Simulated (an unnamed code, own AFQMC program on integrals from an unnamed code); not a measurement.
**The indium atom (doublet): AFQMC on the coupled-cluster ladder, def2-TZVP**

How near does AFQMC come to the top of the ladder for the indium atom (doublet)?

Method: def2-TZVP, frozen cores; program: unnamed code, Gaussian basis, and an in-house AFQMC program on its integrals; all values are calculated.

Plan: Full CI; PBE (unrestricted); CCSD(T) on UHF; r2SCAN (unrestricted); PBE0 (unrestricted); B3LYP (unrestricted); Full CI; wB97M-V (unrestricted); B2PLYP (unrestricted); Full CI (quartet); Phaseless AFQMC, CISD trial on UHF; Phaseless AFQMC, single-determinant trial on UHF; Free-projection AFQMC, CISD trial on UHF.

**1. The atom**

A free atom, in its lowest state of this spin that the program finds. No spin-orbit coupling is included. Elements past krypton take def2 core potentials.

1 atom, charge 0, spin multiplicity 2.

**2. Full CI**

in.yaml reads:

```yaml
crystal:
  periodic: [false, false, false]
  atoms:
    - {symbol: In, position_ang: [0.000000, 0.000000, 0.000000]}
basis:
  gaussian: {orbitals: def2-TZVP}
magnetization: {spin_polarized: false, initial_magnetization: 1}
correlation: {method: fci, electrons: outside_noble_gas}
```

Run with:

```sh
dft run in.yaml --threads 1 --pin off --events-out ev --progress --plain --max-ram 24576MiB --backend cuda --devices 0, --max-vram 18GiB
```

Output:

```text
Functional definition: HF
  name "HF"
  cite "Fock, Z. Phys. 61, 126 (1930) doi:10.1007/BF01340294"
  parent pbe
  exchange = exact_x
  correlation = 0
480 factors; integrals over basis functions are off by at most 2.2e-8 eV
mean field evaluation 1: about -5148.3794 eV, gradient 2.3e0 eV
mean field evaluation 2: about -5148.3794 eV, gradient 2.3e0 eV
mean field evaluation 4: about -5148.5879 eV, gradient 5.0e-1 eV
mean field evaluation 8: about -5148.5875 eV, gradient 1.6e-2 eV
mean field evaluation 16: about -5148.5871 eV, gradient 3.2e-1 eV
mean field evaluation 32: about -5148.5875 eV, gradient 2.0e-4 eV
mean field -5148.58747567 eV, -189.2070998931 hartree, gradient 1.7e-6 eV, S^2 0.750000; 3 other end points of the search recorded, 0 dependent functions left out
9 core orbitals not correlated: weight in the atoms' cores, before any rotation towards them, 1.000 or more for the frozen orbitals, at most 0.000 for the correlated occupied ones
reference -5148.58747567 eV, -189.2070998931 hartree; 2, 1 occupied and 39, 40 virtual orbitals, 480 factors
state -5149.81459676 eV, -189.2521957613 hartree
Total energy: -5149.81459676 eV, -189.2521957613 hartree
```

Run time: 5.5 s. Hardware: 1 × NVIDIA H100 80GB HBM3 with 1 thread of AMD EPYC 7R13 (Zen 3), shared host; peak host memory 0.81 GiB.

From the report: 4,364 determinants, symmetry B3u.

**3. PBE (unrestricted)**

in.yaml reads:

```yaml
crystal:
  periodic: [false, false, false]
  atoms:
    - {symbol: In, position_ang: [0.000000, 0.000000, 0.000000]}
basis:
  gaussian: {orbitals: def2-TZVP}
magnetization: {spin_polarized: true, initial_magnetization: 1}
hamiltonian: {xc: {name: PBE}}
output: {orbitals: {seedname: orbitals}}
```

Run with:

```sh
dft run in.yaml --threads 1 --pin off --events-out ev --progress --plain --max-ram 8192MiB --backend cpu
```

Output:

```text
Functional definition: PBE
  name "PBE"
  cite "Perdew, Burke & Ernzerhof, Phys. Rev. Lett. 77, 3865 (1996) doi:10.1103/PhysRevLett.77.3865"
  parent pbe
  parameter kappa = 0.804
  parameter beta = 0.06672455060314922
  exchange = pbe_x(kappa = kappa, mu = beta*pi^2/3)
  correlation = pbe_c(beta = beta)
379 factors; their error is unknown
mean field evaluation 1: about -5173.2942 eV, gradient 3.6e0 eV
mean field evaluation 2: about -5173.3475 eV, gradient 2.2e0 eV
mean field evaluation 4: about -5173.3590 eV, gradient 6.7e-2 eV
mean field evaluation 8: about -5173.3566 eV, gradient 4.5e-4 eV
mean field evaluation 16: about -5173.3566 eV, gradient 6.8e-4 eV
mean field evaluation 32: about -5173.3566 eV, gradient 4.2e-4 eV
mean field -5173.35659289 eV, -190.1173481615 hartree, gradient 4.5e-5 eV, S^2 0.751805; 3 other end points of the search recorded, 0 dependent functions left out
reference -5173.35662626 eV, -190.1173493881 hartree; 11, 10 occupied and 39, 40 virtual orbitals, 379 factors
Total energy: -5173.35662626 eV, -190.1173493881 hartree
```

Run time: 1.7 s. Hardware: 1 thread of AMD EPYC 7R13 (Zen 3), shared host; peak memory 0.71 GiB.

From the report: ⟨S²⟩ of the determinant 0.752 (pure doublet: 0.75).

**4. CCSD(T) on UHF**

Changes to in.yaml since step 3:

```diff
@@ -7,3 +7,2 @@
 magnetization: {spin_polarized: true, initial_magnetization: 1}
-hamiltonian: {xc: {name: PBE}}
-output: {orbitals: {seedname: orbitals}}
+correlation: {method: ccsd_t, electrons: outside_noble_gas, hamiltonian_folder: ham}
```

Run with:

```sh
dft run in.yaml --threads 1 --pin off --events-out ev --progress --plain --max-ram 24576MiB --backend cuda --devices 0, --max-vram 18GiB
```

Output, shortened:

```text
Functional definition: HF
  name "HF"
  cite "Fock, Z. Phys. 61, 126 (1930) doi:10.1007/BF01340294"
  parent pbe
[...]
323 factors; integrals over basis functions are off by at most 1.3e-4 eV
[...]
mean field -5148.66729424 eV, -189.2100331714 hartree, gradient 1.6e-6 eV, S^2 0.762933; 4 other end points of the search recorded, 0 dependent functions left out
9 core orbitals not correlated: weight in the atoms' cores, before any rotation towards them, 1.000 or more for the frozen orbitals, at most 0.000 for the correlated occupied ones
reference -5148.66729424 eV, -189.2100331714 hartree; 2, 1 occupied and 39, 40 virtual orbitals, 323 factors
second order -0.81400009 eV of doubles, -0.00000000 eV of singles
cycle   1  -1.01220939 eV  change   -2.0e-1 eV  update   5.2e-2
[...]
cycle   9  -1.12689775 eV  change    8.3e-7 eV  update   3.1e-7
perturbative correction -0.01994590 eV, -0.0007329984 hartree
Total energy: -5149.81413789 eV, -189.2521788982 hartree
```

Wall time 2.9 s (1 × NVIDIA H100 80GB HBM3 with 1 thread of AMD EPYC 7R13 (Zen 3), shared host); peak host memory 0.83 GiB.

From the report: ⟨S²⟩ of the determinant 0.763 (pure doublet: 0.75); correlation -1.1468 eV; T1 0.013; largest double amplitude 0.07.

This run also writes the integrals to the folder ham.

**5. r2SCAN (unrestricted)**

Changes to in.yaml since step 4:

```diff
@@ -7,2 +7,2 @@
 magnetization: {spin_polarized: true, initial_magnetization: 1}
-correlation: {method: ccsd_t, electrons: outside_noble_gas, hamiltonian_folder: ham}
+hamiltonian: {xc: {name: r2SCAN}}
```

Run with:

```sh
dft run in.yaml --threads 1 --pin off --events-out ev --progress --plain --max-ram 8192MiB --backend cpu
```

Output:

```text
Functional definition: r2SCAN
  name "r2SCAN"
  cite "Furness, Kaplan, Ning, Perdew & Sun, J. Phys. Chem. Lett. 11, 8208 (2020) doi:10.1021/acs.jpclett.0c02405"
  cite "Furness, Kaplan, Ning, Perdew & Sun, J. Phys. Chem. Lett. 11, 9248 (2020) doi:10.1021/acs.jpclett.0c03077"
  parent r2scan
  parameter k0 = 0.174
  parameter k1 = 0.065
  parameter a1 = 4.9479
  exchange = r2scan_x(k0 = k0, k1 = k1, a1 = a1)
  correlation = r2scan_c
379 factors; their error is unknown
mean field evaluation 1: about -5175.0410 eV, gradient 2.5e0 eV
mean field evaluation 2: about -5175.1009 eV, gradient 4.5e-1 eV
mean field evaluation 4: about -5175.1014 eV, gradient 9.9e-2 eV
mean field evaluation 8: about -5175.1015 eV, gradient 7.1e-4 eV
mean field evaluation 16: about -5175.1015 eV, gradient 6.9e-4 eV
mean field evaluation 32: about -5175.1014 eV, gradient 1.1e-1 eV
mean field -5175.10150724 eV, -190.1814725811 hartree, gradient 4.8e-5 eV, S^2 0.755261; 3 other end points of the search recorded, 0 dependent functions left out
reference -5175.10152721 eV, -190.1814733151 hartree; 11, 10 occupied and 39, 40 virtual orbitals, 379 factors
Total energy: -5175.10152721 eV, -190.1814733151 hartree
```

It took 2.9 s on 1 thread of AMD EPYC 7R13 (Zen 3), shared host; peak memory 0.71 GiB.

From the report: ⟨S²⟩ of the determinant 0.755 (pure doublet: 0.75).

**6. PBE0 (unrestricted)**

Changes to in.yaml since step 5:

```diff
@@ -7,2 +7,3 @@
 magnetization: {spin_polarized: true, initial_magnetization: 1}
-hamiltonian: {xc: {name: r2SCAN}}
+hamiltonian: {xc: {name: PBE0}}
+output: {orbitals: {seedname: orbitals}}
```

The command is unchanged.

Output:

```text
Functional definition: PBE0
  name "PBE0"
  cite "Adamo & Barone, J. Chem. Phys. 110, 6158 (1999) doi:10.1063/1.478522"
  cite "Perdew, Burke & Ernzerhof, Phys. Rev. Lett. 77, 3865 (1996) doi:10.1103/PhysRevLett.77.3865"
  parent pbe
  parameter a = 0.25
  parameter kappa = 0.804
  parameter beta = 0.06672455060314922
  exchange = (1 - a)*pbe_x(kappa = kappa, mu = beta*pi^2/3) + a*exact_x
  correlation = pbe_c(beta = beta)
444 factors; their error is unknown
mean field evaluation 1: about -5173.1726 eV, gradient 2.2e0 eV
mean field evaluation 2: about -5173.2066 eV, gradient 5.9e-1 eV
mean field evaluation 4: about -5173.2081 eV, gradient 5.7e-2 eV
mean field evaluation 8: about -5173.2649 eV, gradient 1.5e-3 eV
mean field evaluation 16: about -5173.2649 eV, gradient 2.3e-4 eV
mean field -5173.26485180 eV, -190.1139767387 hartree, gradient 1.3e-5 eV, S^2 0.753242; 1 other end points of the search recorded, 0 dependent functions left out
reference -5173.26487708 eV, -190.1139776676 hartree; 11, 10 occupied and 39, 40 virtual orbitals, 444 factors
Total energy: -5173.26487708 eV, -190.1139776676 hartree
```

Wall time 1.3 s (1 thread of AMD EPYC 7R13 (Zen 3), shared host); peak memory 0.71 GiB.

From the report: ⟨S²⟩ of the determinant 0.753 (pure doublet: 0.75).

**7. B3LYP (unrestricted)**

Changes to in.yaml since step 6:

```diff
@@ -7,3 +7,2 @@
 magnetization: {spin_polarized: true, initial_magnetization: 1}
-hamiltonian: {xc: {name: PBE0}}
-output: {orbitals: {seedname: orbitals}}
+hamiltonian: {xc: {name: B3LYP}}
```

Launched as before.

Output, shortened:

```text
Functional definition: B3LYP
  name "B3LYP"
  cite "Stephens, Devlin, Chabalowski & Frisch, J. Phys. Chem. 98, 11623 (1994) doi:10.1021/j100096a001"
  cite "Becke, Phys. Rev. A 38, 3098 (1988) doi:10.1103/PhysRevA.38.3098"
  cite "Lee, Yang & Parr, Phys. Rev. B 37, 785 (1988) doi:10.1103/PhysRevB.37.785"
  cite "Vosko, Wilk & Nusair, Can. J. Phys. 58, 1200 (1980) doi:10.1139/p80-159"
[...]
413 factors; their error is unknown
[...]
mean field -5175.24183851 eV, -190.1866296605 hartree, gradient 6.8e-6 eV, S^2 0.751968; 1 other end points of the search recorded, 0 dependent functions left out
reference -5175.24199958 eV, -190.1866355797 hartree; 11, 10 occupied and 39, 40 virtual orbitals, 413 factors
Total energy: -5175.24199958 eV, -190.1866355797 hartree
```

It took 1.4 s on 1 thread of AMD EPYC 7R13 (Zen 3), shared host; peak memory 0.71 GiB.

From the report: ⟨S²⟩ of the determinant 0.752 (pure doublet: 0.75).

**8. Full CI**

in.yaml reads:

```yaml
hamiltonian:
  integrals:
    folder: ../ham
correlation: {method: fci}
```

Run with:

```sh
dft run in.yaml --threads 1 --pin off --events-out ev --progress --plain --max-ram 24576MiB --backend cuda --devices 0, --max-vram 18GiB
```

Output:

```text
Functional definition: HF
  name "HF"
  cite "Fock, Z. Phys. 61, 126 (1930) doi:10.1007/BF01340294"
  parent pbe
  exchange = exact_x
  correlation = 0
reference -5148.66729424 eV, -189.2100331714 hartree; 2, 1 occupied and 39, 40 virtual orbitals, 323 factors
state -5149.82107195 eV, -189.2524337202 hartree
Total energy: -5149.82107195 eV, -189.2524337202 hartree
```

Wall time 5.5 s (1 × NVIDIA H100 80GB HBM3 with 1 thread of AMD EPYC 7R13 (Zen 3), shared host); peak host memory 0.77 GiB.

From the report: 4,364 determinants.

**9. wB97M-V (unrestricted)**

in.yaml reads:

```yaml
crystal:
  periodic: [false, false, false]
  atoms:
    - {symbol: In, position_ang: [0.000000, 0.000000, 0.000000]}
basis:
  gaussian: {orbitals: def2-TZVP}
magnetization: {spin_polarized: true, initial_magnetization: 1}
hamiltonian: {xc: {name: wB97M-V}}
output: {orbitals: {seedname: orbitals}}
```

Run with:

```sh
dft run in.yaml --threads 1 --pin off --events-out ev --progress --plain --max-ram 8192MiB --backend cpu
```

Output, shortened:

```text
Functional definition: wB97M-V
  name "wB97M-V"
  cite "Mardirossian & Head-Gordon, J. Chem. Phys. 144, 214110 (2016) doi:10.1063/1.4952647"
  cite "Becke, J. Chem. Phys. 107, 8554 (1997) doi:10.1063/1.475007"
  cite "Vydrov & Van Voorhis, J. Chem. Phys. 133, 244103 (2010) doi:10.1063/1.3521275"
  # Of w^i u^j: cxij and so on, Table III.
[...]
  gx(w, u) = 1 - cx + cx01*u + cx10*w
  gss(w, u) = css00 + css04*u^4 + css10*w + css20*w^2 + css43*w^4*u^3
  gos(w, u) = cos00 + cos10*w + (cos20 + cos21*u)*w^2 + (cos60 + cos61*u)*w^6
[...]
      + integral(e_c_pw_mod_opposite_spin*gos(b97_w_opposite, b97_u_opposite)) + vv10(b, c)
400 factors; their error is unknown
87 factors; integrals over basis functions are off by at most 4.3e-5 eV
[...]
mean field -5171.81931118 eV, -190.0608541008 hartree, gradient 5.6e-5 eV, S^2 0.752936; 1 other end points of the search recorded, 0 dependent functions left out
reference -5171.81934255 eV, -190.0608552536 hartree; 11, 10 occupied and 39, 40 virtual orbitals, 400 factors
Total energy: -5171.81934255 eV, -190.0608552536 hartree
```

It took 3.9 s on 1 thread of AMD EPYC 7R13 (Zen 3), shared host; peak memory 0.71 GiB.

From the report: ⟨S²⟩ of the determinant 0.753 (pure doublet: 0.75).

(Part 1 of 2 ends here.)
